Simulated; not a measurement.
# CH₁₀Si₃: one molecule under many settings

Aim: run CH₁₀Si₃ under a spread of inputs, and see what each costs and gives.

Program: an electronic-structure code, Gaussian basis. Level of theory: the settings change from run to run. These are calculated values, not measurements.

### Step 1. The relaxed structure

An earlier PBE0-D4 in a triple-zeta def2 set relaxation fixed the geometry.

14 atoms, charge 0, spin multiplicity 1.

Atoms are counted from 1 here; the program's logs count them from 0.

Bond lengths: C1–Si2 1.876 Å, C1–H5 1.092 Å, C1–H6 1.092 Å, C1–H7 1.092 Å, Si2–Si3 2.340 Å, Si2–H8 1.491 Å, Si2–H9 1.491 Å, Si3–Si4 2.338 Å, Si3–H10 1.492 Å, Si3–H11 1.492 Å, Si4–H12 1.488 Å, Si4–H13 1.488 Å, Si4–H14 1.488 Å. Angles: Si2–C1–H5 110.7°, Si2–C1–H6 110.6°, Si2–C1–H7 110.7°, H5–C1–H6 108.3°, H5–C1–H7 108.1°, H6–C1–H7 108.3°, C1–Si2–Si3 112.5°, C1–Si2–H8 110.2°, C1–Si2–H9 110.2°, Si3–Si2–H8 108.2°, Si3–Si2–H9 108.1°, H8–Si2–H9 107.3°, Si2–Si3–Si4 110.8°, Si2–Si3–H10 110.0°, Si2–Si3–H11 110.0°, Si4–Si3–H10 109.2°, Si4–Si3–H11 109.2°, H10–Si3–H11 107.6° and more.

### Step 2. r2SCANh/def2-TZVP

This run has multiplicity 3, D4 dispersion, high accuracy.

File in.yaml:

```yaml
crystal:
  periodic: [false, false, false]
  atoms:
    - {symbol: C, position_ang: [-0.887762, 2.554974, 0.066859]}
    - {symbol: Si, position_ang: [-0.913938, 0.728549, -0.361569]}
    - {symbol: Si, position_ang: [0.954029, -0.413896, 0.464792]}
    - {symbol: Si, position_ang: [0.860731, -2.679087, -0.106473]}
    - {symbol: H, position_ang: [-0.873118, 2.697935, 1.149389]}
    - {symbol: H, position_ang: [-1.771925, 3.057004, -0.332665]}
    - {symbol: H, position_ang: [-0.002034, 3.037513, -0.351668]}
    - {symbol: H, position_ang: [-0.953022, 0.546146, -1.840655]}
    - {symbol: H, position_ang: [-2.136710, 0.084854, 0.197876]}
    - {symbol: H, position_ang: [2.203382, 0.182309, -0.091417]}
    - {symbol: H, position_ang: [1.015328, -0.283446, 1.949689]}
    - {symbol: H, position_ang: [2.040919, -3.422526, 0.411917]}
    - {symbol: H, position_ang: [-0.370819, -3.293292, 0.459394]}
    - {symbol: H, position_ang: [0.822039, -2.826336, -1.586672]}
basis:
  gaussian: {orbitals: def2-TZVP}
magnetization: {spin_polarized: true, initial_magnetization: 2}
hamiltonian: {xc: {name: r2SCANh}, dispersion: d4}
accuracy: high
output: {forces: true}
```

Run with:

```bash
> dft run in.yaml --threads 4 --pin off --events-out ev --progress --plain --max-ram 10444MiB
```

Standard output (excerpt; [...] marks lines left out):

```text
Functional definition: r2SCANh
  name "r2SCANh"
  cite "Bursch, Neugebauer, Ehlert & Grimme, J. Chem. Phys. 156, 134105 (2022) doi:10.1063/5.0086040"
  cite "Furness, Kaplan, Ning, Perdew & Sun, J. Phys. Chem. Lett. 11, 8208 (2020) doi:10.1021/acs.jpclett.0c02405"
  cite "Furness, Kaplan, Ning, Perdew & Sun, J. Phys. Chem. Lett. 11, 9248 (2020) doi:10.1021/acs.jpclett.0c03077"
  parent r2scan
[...]
3876 factors; integrals over basis functions are off by at most 2.3e-8 eV
[...]
mean field -24825.42618879 eV, -912.3175851599 hartree, gradient 7.2e-8 eV, S^2 2.009293; 9 other end points of the search recorded, 0 dependent functions left out
[...]
reference -24825.42619309 eV, -912.3175853177 hartree; 30, 28 occupied and 172, 174 virtual orbitals, 3876 factors
Total energy: -24825.51208392 eV, -912.3207417477 hartree
Atom 0 at    -0.887762     2.554974     0.066859 Å, force     0.227279     0.434849     0.229520 eV/Å
Atom 1 at    -0.913938     0.728549    -0.361569 Å, force    -0.783274     0.085520    -0.434778 eV/Å
Atom 2 at     0.954029    -0.413896     0.464792 Å, force     0.295412     0.246424     0.230407 eV/Å
Atom 3 at     0.860731    -2.679087    -0.106473 Å, force    -0.457973    -0.592108    -0.402526 eV/Å
Atom 4 at    -0.873118     2.697935     1.149389 Å, force    -0.009236    -0.014143    -0.057523 eV/Å
Atom 5 at    -1.771925     3.057004    -0.332665 Å, force    -0.305766     0.053542    -0.165595 eV/Å
Atom 6 at    -0.002034     3.037513    -0.351668 Å, force    -0.049995    -0.029648     0.013085 eV/Å
Atom 7 at    -0.953022     0.546146    -1.840655 Å, force     0.326391     0.035475     0.079346 eV/Å
Atom 8 at    -2.136710     0.084854     0.197876 Å, force     0.228497    -0.004353     0.249573 eV/Å
Atom 9 at     2.203382     0.182309    -0.091417 Å, force    -0.009763    -0.011172    -0.167117 eV/Å
Atom 10 at     1.015328    -0.283446     1.949689 Å, force    -0.143183    -0.063463     0.059965 eV/Å
Atom 11 at     2.040919    -3.422526     0.411917 Å, force     0.470660    -0.578793     0.142631 eV/Å
Atom 12 at    -0.370819    -3.293292     0.459394 Å, force     0.107091     0.219062     0.109958 eV/Å
Atom 13 at     0.822039    -2.826336    -1.586672 Å, force     0.103859     0.218809     0.113054 eV/Å
Dipole moment:    -0.009849     0.262572     0.053775 e Å
```

Run time: 27 s. Hardware: 4 threads of AMD EPYC 9R45, shared host; peak memory 1.7 GiB.

Largest force 0.900 eV/Å, dipole 1.29 D, ⟨S²⟩ 2.009.

### Step 3. r2SCAN0/def2-mTZVPP

Set apart from the defaults: a grid of angular degree 23, D4 dispersion.

in.yaml, as its differences from that of step 2:

```diff
@@ -18,6 +18,4 @@
 basis:
-  gaussian: {orbitals: def2-TZVP}
-magnetization: {spin_polarized: true, initial_magnetization: 2}
-hamiltonian: {xc: {name: r2SCANh}, dispersion: d4}
-accuracy: high
+  gaussian: {orbitals: def2-mTZVPP, final_grid: {core_spheres: 8, valence_spheres: 7, degree: 23}}
+hamiltonian: {xc: {name: r2SCAN0}, dispersion: d4}
 output: {forces: true}
```

Same command.

Standard output (excerpt; [...] marks lines left out):

```text
Functional definition: r2SCAN0
  name "r2SCAN0"
  cite "Bursch, Neugebauer, Ehlert & Grimme, J. Chem. Phys. 156, 134105 (2022) doi:10.1063/5.0086040"
  cite "Furness, Kaplan, Ning, Perdew & Sun, J. Phys. Chem. Lett. 11, 8208 (2020) doi:10.1021/acs.jpclett.0c02405"
  cite "Furness, Kaplan, Ning, Perdew & Sun, J. Phys. Chem. Lett. 11, 9248 (2020) doi:10.1021/acs.jpclett.0c03077"
  parent r2scan
[...]
1423 factors; integrals over basis functions are off by at most 1.2e-3 eV
[...]
mean field -24830.44398628 eV, -912.5019858162 hartree, gradient 1.5e-5 eV, S^2 0.000000; 0 other end points of the search recorded, 0 dependent functions left out
[...]
reference -24830.44400140 eV, -912.5019863722 hartree; 29, 29 occupied and 121, 121 virtual orbitals, 1423 factors
Total energy: -24830.53915881 eV, -912.5054833424 hartree
[...]
Atom 4 at    -0.873118     2.697935     1.149389 Å, force    -0.002192     0.001529    -0.127545 eV/Å
Atom 5 at    -1.771925     3.057004    -0.332665 Å, force     0.110303    -0.044471     0.053985 eV/Å
Atom 6 at    -0.002034     3.037513    -0.351668 Å, force    -0.108044    -0.039807     0.054944 eV/Å
Atom 7 at    -0.953022     0.546146    -1.840655 Å, force    -0.006246     0.018393     0.123557 eV/Å
Atom 8 at    -2.136710     0.084854     0.197876 Å, force     0.096649     0.058473    -0.053774 eV/Å
Atom 9 at     2.203382     0.182309    -0.091417 Å, force    -0.103074    -0.049280     0.056628 eV/Å
Atom 10 at     1.015328    -0.283446     1.949689 Å, force     0.004087    -0.007255    -0.127170 eV/Å
Atom 11 at     2.040919    -3.422526     0.411917 Å, force    -0.104195     0.064643    -0.046007 eV/Å
Atom 12 at    -0.370819    -3.293292     0.459394 Å, force     0.110163     0.047523    -0.053091 eV/Å
Atom 13 at     0.822039    -2.826336    -1.586672 Å, force     0.002773     0.005477     0.131085 eV/Å
Dipole moment:    -0.034094     0.206626     0.026996 e Å
```

Wall time 1.1 s (4 threads of AMD EPYC 9R45, shared host); peak memory 0.37 GiB.

Largest force 0.156 eV/Å, dipole 1.01 D.

### Step 4. revPBE/6-31G

This run has charge +1, multiplicity 2.

in.yaml, as its differences from that of step 3:

```diff
@@ -18,4 +18,5 @@
 basis:
-  gaussian: {orbitals: def2-mTZVPP, final_grid: {core_spheres: 8, valence_spheres: 7, degree: 23}}
-hamiltonian: {xc: {name: r2SCAN0}, dispersion: d4}
-output: {forces: true}
+  gaussian: {orbitals: 6-31G}
+total_charge: 1
+magnetization: {spin_polarized: true, initial_magnetization: 1}
+hamiltonian: {xc: {name: revPBE}}
```

The command is unchanged.

Standard output:

```text
Functional definition: revPBE
  name "revPBE"
  cite "Zhang & Yang, Phys. Rev. Lett. 80, 890 (1998) doi:10.1103/PhysRevLett.80.890"
  cite "Perdew, Burke & Ernzerhof, Phys. Rev. Lett. 77, 3865 (1996) doi:10.1103/PhysRevLett.77.3865"
  parameter kappa = 1.245
  parameter beta = 0.06672455060314922
  exchange = pbe_x(kappa = kappa, mu = beta*pi^2/3)
  correlation = pbe_c(beta = beta)
867 factors; integrals over basis functions are off by at most 2.1e-4 eV
mean field evaluation 1: about -24805.8385 eV, gradient 4.1e1 eV
mean field evaluation 2: about -24784.8445 eV, gradient 6.2e1 eV
mean field evaluation 4: about -24813.6417 eV, gradient 9.4e0 eV
mean field evaluation 8: about -24814.6507 eV, gradient 7.6e-2 eV
mean field evaluation 16: about -24814.6312 eV, gradient 6.6e-5 eV
mean field evaluation 32: about -24814.1183 eV, gradient 1.3e-1 eV
mean field -24814.63115579 eV, -911.9208750142 hartree, gradient 8.7e-6 eV, S^2 0.751580; 6 other end points of the search recorded, 0 dependent functions left out
reference -24814.63121013 eV, -911.9208770111 hartree; 29, 28 occupied and 39, 40 virtual orbitals, 867 factors
Total energy: -24814.63121013 eV, -911.9208770111 hartree
```

Wall time 1.1 s (4 threads of AMD EPYC 9R45, shared host).

⟨S²⟩ 0.752.

### Step 5. BHLYP/ANO-RCC-VTZP

This run has atoms shaken by 0.03 Å, finite nuclei, relativity set to none, high accuracy.

File in.yaml:

```yaml
crystal:
  periodic: [false, false, false]
  atoms:
    - {symbol: C, position_ang: [-0.855143, 2.572044, 0.029654]}
    - {symbol: Si, position_ang: [-0.936797, 0.792988, -0.374080]}
    - {symbol: Si, position_ang: [0.909921, -0.451482, 0.491890]}
    - {symbol: Si, position_ang: [0.886253, -2.641153, -0.107042]}
    - {symbol: H, position_ang: [-0.855005, 2.718785, 1.153659]}
    - {symbol: H, position_ang: [-1.764632, 3.080634, -0.288415]}
    - {symbol: H, position_ang: [-0.018705, 3.054596, -0.323243]}
    - {symbol: H, position_ang: [-0.947018, 0.514774, -1.821849]}
    - {symbol: H, position_ang: [-2.126386, 0.089581, 0.204249]}
    - {symbol: H, position_ang: [2.202596, 0.176942, -0.098179]}
    - {symbol: H, position_ang: [0.994123, -0.333123, 1.908946]}
    - {symbol: H, position_ang: [1.991298, -3.411383, 0.433514]}
    - {symbol: H, position_ang: [-0.383621, -3.288674, 0.445214]}
    - {symbol: H, position_ang: [0.825226, -2.835794, -1.566442]}
basis:
  gaussian: {orbitals: ANO-RCC-VTZP, nuclear_model: gaussian}
hamiltonian: {xc: {name: BHLYP}, pseudopotentials: {relativity: none}}
accuracy: high
output: {forces: true}
```

The command is unchanged.

Standard output (excerpt; [...] marks lines left out):

```text
Functional definition: BHLYP
  name "BHLYP"
  cite "Becke, J. Chem. Phys. 98, 1372 (1993) doi:10.1063/1.464304"
  cite "Becke, Phys. Rev. A 38, 3098 (1988) doi:10.1103/PhysRevA.38.3098"
  cite "Lee, Yang & Parr, Phys. Rev. B 37, 785 (1988) doi:10.1103/PhysRevB.37.785"
[...]
5171 factors; integrals over basis functions are off by at most 3.5e-9 eV
[...]
mean field -24822.75428078 eV, -912.2193943517 hartree, gradient 2.9e-8 eV, S^2 0.000000; 0 other end points of the search recorded, 0 dependent functions left out
[...]
reference -24822.75432429 eV, -912.2193959506 hartree; 29, 29 occupied and 243, 243 virtual orbitals, 5171 factors
WARN: the results are in doubt because the basis set is contracted for relativity, which is off
Total energy: -24822.75432429 eV, -912.2193959506 hartree
Atom 0 at    -0.855143     2.572044     0.029654 Å, force    -2.208954     0.174839     2.673081 eV/Å
[...]
Atom 4 at    -0.855005     2.718785     1.153659 Å, force     0.093847    -0.352417    -1.335324 eV/Å
Atom 5 at    -1.764632     3.080634    -0.288415 Å, force     0.273083     0.010261    -0.219695 eV/Å
Atom 6 at    -0.018705     3.054596    -0.323243 Å, force     1.675881     0.982048    -0.952247 eV/Å
Atom 7 at    -0.947018     0.514774    -1.821849 Å, force    -0.064175     0.168907    -0.091995 eV/Å
Atom 8 at    -2.126386     0.089581     0.204249 Å, force     0.117775     0.434035    -0.144232 eV/Å
Atom 9 at     2.202596     0.176942    -0.098179 Å, force    -0.855370    -0.437464     0.471281 eV/Å
Atom 10 at     0.994123    -0.333123     1.908946 Å, force     0.056698     0.074302     1.119408 eV/Å
Atom 11 at     1.991298    -3.411383     0.433514 Å, force     0.451329    -0.146899     0.137005 eV/Å
Atom 12 at    -0.383621    -3.288674     0.445214 Å, force     0.653714     0.368372    -0.263804 eV/Å
Atom 13 at     0.825226    -2.835794    -1.566442 Å, force     0.106350     0.094803    -0.052449 eV/Å
Dipole moment:    -0.067302     0.325153     0.038439 e Å
In doubt: the basis set is contracted for relativity, which is off
```

Wall time 2.4 min (4 threads of AMD EPYC 9R45, shared host); peak memory 3 GiB.

Largest force 3.472 eV/Å, dipole 1.61 D. The log holds a warning on this run.

### Step 6. BHLYP/aug-cc-pVDZ

Set apart from the defaults: multiplicity 3, atoms shaken by 0.08 Å, a grid of angular degree 23, D3(BJ) dispersion.

File in.yaml:

```yaml
crystal:
  periodic: [false, false, false]
  atoms:
    - {symbol: C, position_ang: [-0.910913, 2.407073, 0.084014]}
    - {symbol: Si, position_ang: [-0.811988, 0.781652, -0.476605]}
    - {symbol: Si, position_ang: [0.918314, -0.425716, 0.521527]}
    - {symbol: Si, position_ang: [1.049401, -2.711452, -0.202841]}
    - {symbol: H, position_ang: [-0.827649, 2.653476, 0.987870]}
    - {symbol: H, position_ang: [-1.820984, 2.970947, -0.330876]}
    - {symbol: H, position_ang: [-0.133177, 3.094608, -0.369976]}
    - {symbol: H, position_ang: [-1.031211, 0.476423, -1.752572]}
    - {symbol: H, position_ang: [-2.061540, 0.039812, 0.178735]}
    - {symbol: H, position_ang: [2.257934, 0.038650, 0.071394]}
    - {symbol: H, position_ang: [0.971500, -0.205339, 1.797237]}
    - {symbol: H, position_ang: [2.021859, -3.479672, 0.448694]}
    - {symbol: H, position_ang: [-0.362034, -3.208227, 0.388150]}
    - {symbol: H, position_ang: [0.821181, -2.704559, -1.482027]}
basis:
  gaussian: {orbitals: aug-cc-pVDZ, final_grid: {core_spheres: 8, valence_spheres: 7, degree: 23}}
magnetization: {spin_polarized: true, initial_magnetization: 2}
hamiltonian: {xc: {name: BHLYP}, dispersion: d3bj}
```

Same command.

Standard output:

```text
Functional definition: BHLYP
  name "BHLYP"
  cite "Becke, J. Chem. Phys. 98, 1372 (1993) doi:10.1063/1.464304"
  cite "Becke, Phys. Rev. A 38, 3098 (1988) doi:10.1103/PhysRevA.38.3098"
  cite "Lee, Yang & Parr, Phys. Rev. B 37, 785 (1988) doi:10.1103/PhysRevB.37.785"
  parameter a = 0.5
  exchange = (1 - a)*b88_x + a*exact_x
  correlation = lyp_c
2074 factors; their error is unknown
mean field evaluation 1: about -24816.9824 eV, gradient 3.4e1 eV
mean field evaluation 2: about -24815.4814 eV, gradient 3.5e1 eV
mean field evaluation 4: about -24822.9861 eV, gradient 2.1e0 eV
mean field evaluation 8: about -24823.0490 eV, gradient 1.8e-1 eV
mean field evaluation 16: about -24823.4523 eV, gradient 1.1e-2 eV
mean field evaluation 32: about -24823.4523 eV, gradient 2.2e-5 eV
mean field -24823.45229579 eV, -912.2450459300 hartree, gradient 1.1e-5 eV, S^2 2.008330; 6 other end points of the search recorded, 0 dependent functions left out
reference -24823.45259727 eV, -912.2450570090 hartree; 30, 28 occupied and 164, 166 virtual orbitals, 2074 factors
Total energy: -24823.95720199 eV, -912.2636008907 hartree
```

Run time: 5.5 s. Hardware: 4 threads of AMD EPYC 9R45, shared host; peak memory 0.94 GiB.

⟨S²⟩ 2.008.

### Step 7. BLYP/6-31G

This run has D3(BJ) dispersion.

File in.yaml:

```yaml
crystal:
  periodic: [false, false, false]
  atoms:
    - {symbol: C, position_ang: [-0.887762, 2.554974, 0.066859]}
    - {symbol: Si, position_ang: [-0.913938, 0.728549, -0.361569]}
    - {symbol: Si, position_ang: [0.954029, -0.413896, 0.464792]}
    - {symbol: Si, position_ang: [0.860731, -2.679087, -0.106473]}
    - {symbol: H, position_ang: [-0.873118, 2.697935, 1.149389]}
    - {symbol: H, position_ang: [-1.771925, 3.057004, -0.332665]}
    - {symbol: H, position_ang: [-0.002034, 3.037513, -0.351668]}
    - {symbol: H, position_ang: [-0.953022, 0.546146, -1.840655]}
    - {symbol: H, position_ang: [-2.136710, 0.084854, 0.197876]}
    - {symbol: H, position_ang: [2.203382, 0.182309, -0.091417]}
    - {symbol: H, position_ang: [1.015328, -0.283446, 1.949689]}
    - {symbol: H, position_ang: [2.040919, -3.422526, 0.411917]}
    - {symbol: H, position_ang: [-0.370819, -3.293292, 0.459394]}
    - {symbol: H, position_ang: [0.822039, -2.826336, -1.586672]}
basis:
  gaussian: {orbitals: 6-31G}
hamiltonian: {xc: {name: BLYP}, dispersion: d3bj}
output: {forces: true}
```

Launched as before.

Standard output (excerpt; [...] marks lines left out):

```text
Functional definition: BLYP
  name "BLYP"
  cite "Becke, Phys. Rev. A 38, 3098 (1988) doi:10.1103/PhysRevA.38.3098"
  cite "Lee, Yang & Parr, Phys. Rev. B 37, 785 (1988) doi:10.1103/PhysRevB.37.785"
[...]
867 factors; integrals over basis functions are off by at most 2.1e-4 eV
[...]
mean field -24827.36486313 eV, -912.3888301279 hartree, gradient 5.4e-5 eV, S^2 0.000000; 0 other end points of the search recorded, 0 dependent functions left out
[...]
reference -24827.36525788 eV, -912.3888446344 hartree; 29, 29 occupied and 39, 39 virtual orbitals, 867 factors
Total energy: -24828.08143444 eV, -912.4151636375 hartree
Atom 0 at    -0.887762     2.554974     0.066859 Å, force    -0.005704     0.587844     0.129677 eV/Å
Atom 1 at    -0.913938     0.728549    -0.361569 Å, force     0.030801    -0.517290    -0.099126 eV/Å
[...]
Atom 4 at    -0.873118     2.697935     1.149389 Å, force     0.004970     0.072976     0.326702 eV/Å
Atom 5 at    -1.771925     3.057004    -0.332665 Å, force    -0.260395     0.184317    -0.109385 eV/Å
Atom 6 at    -0.002034     3.037513    -0.351668 Å, force     0.261998     0.173130    -0.116045 eV/Å
Atom 7 at    -0.953022     0.546146    -1.840655 Å, force    -0.035255    -0.060241    -0.415779 eV/Å
Atom 8 at    -2.136710     0.084854     0.197876 Å, force    -0.354583    -0.184619     0.133940 eV/Å
Atom 9 at     2.203382     0.182309    -0.091417 Å, force     0.344863     0.171959    -0.121649 eV/Å
Atom 10 at     1.015328    -0.283446     1.949689 Å, force     0.042363     0.053322     0.398413 eV/Å
Atom 11 at     2.040919    -3.422526     0.411917 Å, force     0.320010    -0.237566     0.132346 eV/Å
Atom 12 at    -0.370819    -3.293292     0.459394 Å, force    -0.339089    -0.195643     0.141116 eV/Å
Atom 13 at     0.822039    -2.826336    -1.586672 Å, force    -0.017911    -0.069947    -0.409819 eV/Å
Dipole moment:    -0.037712     0.214819     0.026745 e Å
```

Run time: 0.55 s. Hardware: 4 threads of AMD EPYC 9R45, shared host.

Largest force 0.602 eV/Å, dipole 1.06 D.

### Step 8. HF/pcseg-2

Options: atoms shaken by 0.03 Å, high accuracy.

File in.yaml:

```yaml
crystal:
  periodic: [false, false, false]
  atoms:
    - {symbol: C, position_ang: [-0.888349, 2.508738, 0.101841]}
    - {symbol: Si, position_ang: [-0.925702, 0.773985, -0.374923]}
    - {symbol: Si, position_ang: [0.979151, -0.451632, 0.468571]}
    - {symbol: Si, position_ang: [0.829328, -2.725030, -0.130196]}
    - {symbol: H, position_ang: [-0.874311, 2.727671, 1.121767]}
    - {symbol: H, position_ang: [-1.766727, 3.044738, -0.279860]}
    - {symbol: H, position_ang: [0.012971, 3.019184, -0.337321]}
    - {symbol: H, position_ang: [-1.008691, 0.565041, -1.831831]}
    - {symbol: H, position_ang: [-2.120931, 0.085637, 0.176810]}
    - {symbol: H, position_ang: [2.186682, 0.159513, -0.086221]}
    - {symbol: H, position_ang: [0.987339, -0.273625, 1.951935]}
    - {symbol: H, position_ang: [2.042625, -3.431486, 0.433011]}
    - {symbol: H, position_ang: [-0.358090, -3.310221, 0.476109]}
    - {symbol: H, position_ang: [0.775993, -2.842939, -1.548873]}
basis:
  gaussian: {orbitals: pcseg-2}
hamiltonian: {xc: {name: HF}}
accuracy: high
output: {forces: true}
```

The command is unchanged.

Standard output (excerpt; [...] marks lines left out):

```text
Functional definition: HF
  name "HF"
  cite "Fock, Z. Phys. 61, 126 (1930) doi:10.1007/BF01340294"
  parent pbe
[...]
5030 factors; integrals over basis functions are off by at most 2.1e-8 eV
[...]
mean field -24776.43876553 eV, -910.5173305600 hartree, gradient 2.3e-8 eV, S^2 0.000000; 0 other end points of the search recorded, 0 dependent functions left out
[...]
reference -24776.43876553 eV, -910.5173305600 hartree; 29, 29 occupied and 243, 243 virtual orbitals, 5030 factors
Total energy: -24776.43876553 eV, -910.5173305600 hartree
Atom 0 at    -0.888349     2.508738     0.101841 Å, force     0.500707     2.693718    -1.822818 eV/Å
Atom 1 at    -0.925702     0.773985    -0.374923 Å, force     0.243021    -2.331812     0.177616 eV/Å
Atom 2 at     0.979151    -0.451632     0.468571 Å, force    -0.889993     0.467202     0.039442 eV/Å
[...]
Atom 4 at    -0.874311     2.727671     1.121767 Å, force     0.141231    -0.119938     1.643374 eV/Å
Atom 5 at    -1.766727     3.044738    -0.279860 Å, force     0.327136    -0.227377    -0.080394 eV/Å
Atom 6 at     0.012971     3.019184    -0.337321 Å, force    -0.990358    -0.567133     0.393492 eV/Å
Atom 7 at    -1.008691     0.565041    -1.831831 Å, force     0.060796     0.223573    -0.155047 eV/Å
Atom 8 at    -2.120931     0.085637     0.176810 Å, force    -0.026575     0.115329     0.021705 eV/Å
Atom 9 at     2.186682     0.159513    -0.086221 Å, force     0.398679     0.052367    -0.063095 eV/Å
Atom 10 at     0.987339    -0.273625     1.951935 Å, force     0.108785    -0.125776    -0.212985 eV/Å
Atom 11 at     2.042625    -3.431486     0.433011 Å, force    -0.492081     0.141467    -0.372824 eV/Å
Atom 12 at    -0.358090    -3.310221     0.476109 Å, force    -0.360326    -0.204750     0.088834 eV/Å
Atom 13 at     0.775993    -2.842939    -1.548873 Å, force    -0.014646    -0.201628    -1.080098 eV/Å
Dipole moment:    -0.029253     0.205966    -0.015263 e Å
```

Run time: 9 s. Hardware: 4 threads of AMD EPYC 9R45, shared host; peak memory 2.1 GiB.

Largest force 3.291 eV/Å, dipole 1.00 D.

(Continued in part 2 of 2.)
